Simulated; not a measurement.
This session for a scan of one input key of EuAlSi, space group P-6m2 with the Python package of the program (0.2.0) holds a mistake.

Run as a notebook:

In [1]:
```python
import dft as az
```

In [2]:
```python
xtal = (
    az.Lattice.from_parameters(4.215299, 4.215299, 4.48668, alpha=90.0, beta=90.0, gamma=120.0)
    .atom("Eu", [0.0, 0.0, 0.0])
    .atom("Al", [2 / 3, 1 / 3, 0.5])
    .atom("Si", [1 / 3, 2 / 3, 0.5])
    .moments(Eu=9.1)
)
```

In [3]:
```python
setup = (
    xtal.calculation()
    .basis(510)
    .kpoints(8, 8, 6)
    .functional(az.Functional.PBESOL, dispersion="d3bj")
    .occupations(az.OccupationsMethod.FERMI_DIRAC, width=0.1)
    .band_table()
)
typed = setup.input()
rows = []
for value in [4, 6, 9]:
    edited = typed.set(az.key.basis.ecutrho_ratio, value)
    r = az.Session.from_dict(edited).plan().execute().report
    rows.append((value, r["free_energy_ev"], r["n_iterations"], len(r["eigenvalues_ev"][0]) if "eigenvalues_ev" in r else 0))
print(" density ratio            F eV      iterations    bands listed")
for row in rows:
    print(f"{str(row[0]):>14s}  {row[1]:14.5f}  {row[2]:14d}  {row[3]:14d}")
```
```text
Traceback (most recent call last):
  File "<cell 3>", line 13, in <module>
    r = az.Session.from_dict(edited).plan().execute().report
        ~~~~~~~~~~~~~~~~~~~~^^^^^^^^
dft.RefusalError: inconsistent input (magnetization.spin_polarized): false but per-atom `spin:`, `per_species`, `initial_magnetization`, `magnetic_field`, or `spin_locking` is set
```

What is wrong, and how is it mended?

The fault: starting moments are set with no spin treatment. Mended:

```diff
--- before
+++ after
@@
     .kpoints(8, 8, 6)
+    .spin(az.SpinTreatment.COLLINEAR)
     .functional(az.Functional.PBESOL, dispersion="d3bj")
```

The cells in order, each with its output:

(earlier cells as before)

In [3]:
```python
setup = (
    xtal.calculation()
    .basis(510)
    .kpoints(8, 8, 6)
    .spin(az.SpinTreatment.COLLINEAR)
    .functional(az.Functional.PBESOL, dispersion="d3bj")
    .occupations(az.OccupationsMethod.FERMI_DIRAC, width=0.1)
    .band_table()
)
typed = setup.input()
rows = []
for value in [4, 6, 9]:
    edited = typed.set(az.key.basis.ecutrho_ratio, value)
    r = az.Session.from_dict(edited).plan().execute().report
    rows.append((value, r["free_energy_ev"], r["n_iterations"], len(r["eigenvalues_ev"][0]) if "eigenvalues_ev" in r else 0))
print(" density ratio            F eV      iterations    bands listed")
for row in rows:
    print(f"{str(row[0]):>14s}  {row[1]:14.5f}  {row[2]:14d}  {row[3]:14d}")
```
```text
DeckWarning: where an SCF of this run starts from atoms to list the orders of its open shells, Eu (site 0, from 0) starts with 6.32 μB on its 4f shell and 0.68 μB on its 5d shell, in the place of the [...]
 density ratio            F eV      iterations    bands listed
             4     -9813.14511              11              21
             6     -9813.14511              11              21
             9     -9813.14511              11              21
```

Caveats:
- Absolute energies stand on the zero of these potentials, so only differences at equal settings mean something. A total without «per atom» is that of the whole cell that was run.
- Open f shells: without a Hubbard U, without spin-orbit coupling; the state reached hangs on the start and needn't be the lowest.
- Dispersion corrections can be off by several per cent in the lattices of metals, and by several GPa in the pressure at a fixed cell.
- The mesh is modest for a metal, so energies can be off by several to tens of meV an atom and pressures by half a GPa or more; differences at equal mesh fare better.
- This cell is a computed structure, which may not be the phase found in nature.
- Warnings are shown shortened and without file and line.
- The whole script took 75 s on 1 thread of Arm Neoverse V2 (shared host), peak memory 0.63 GiB.
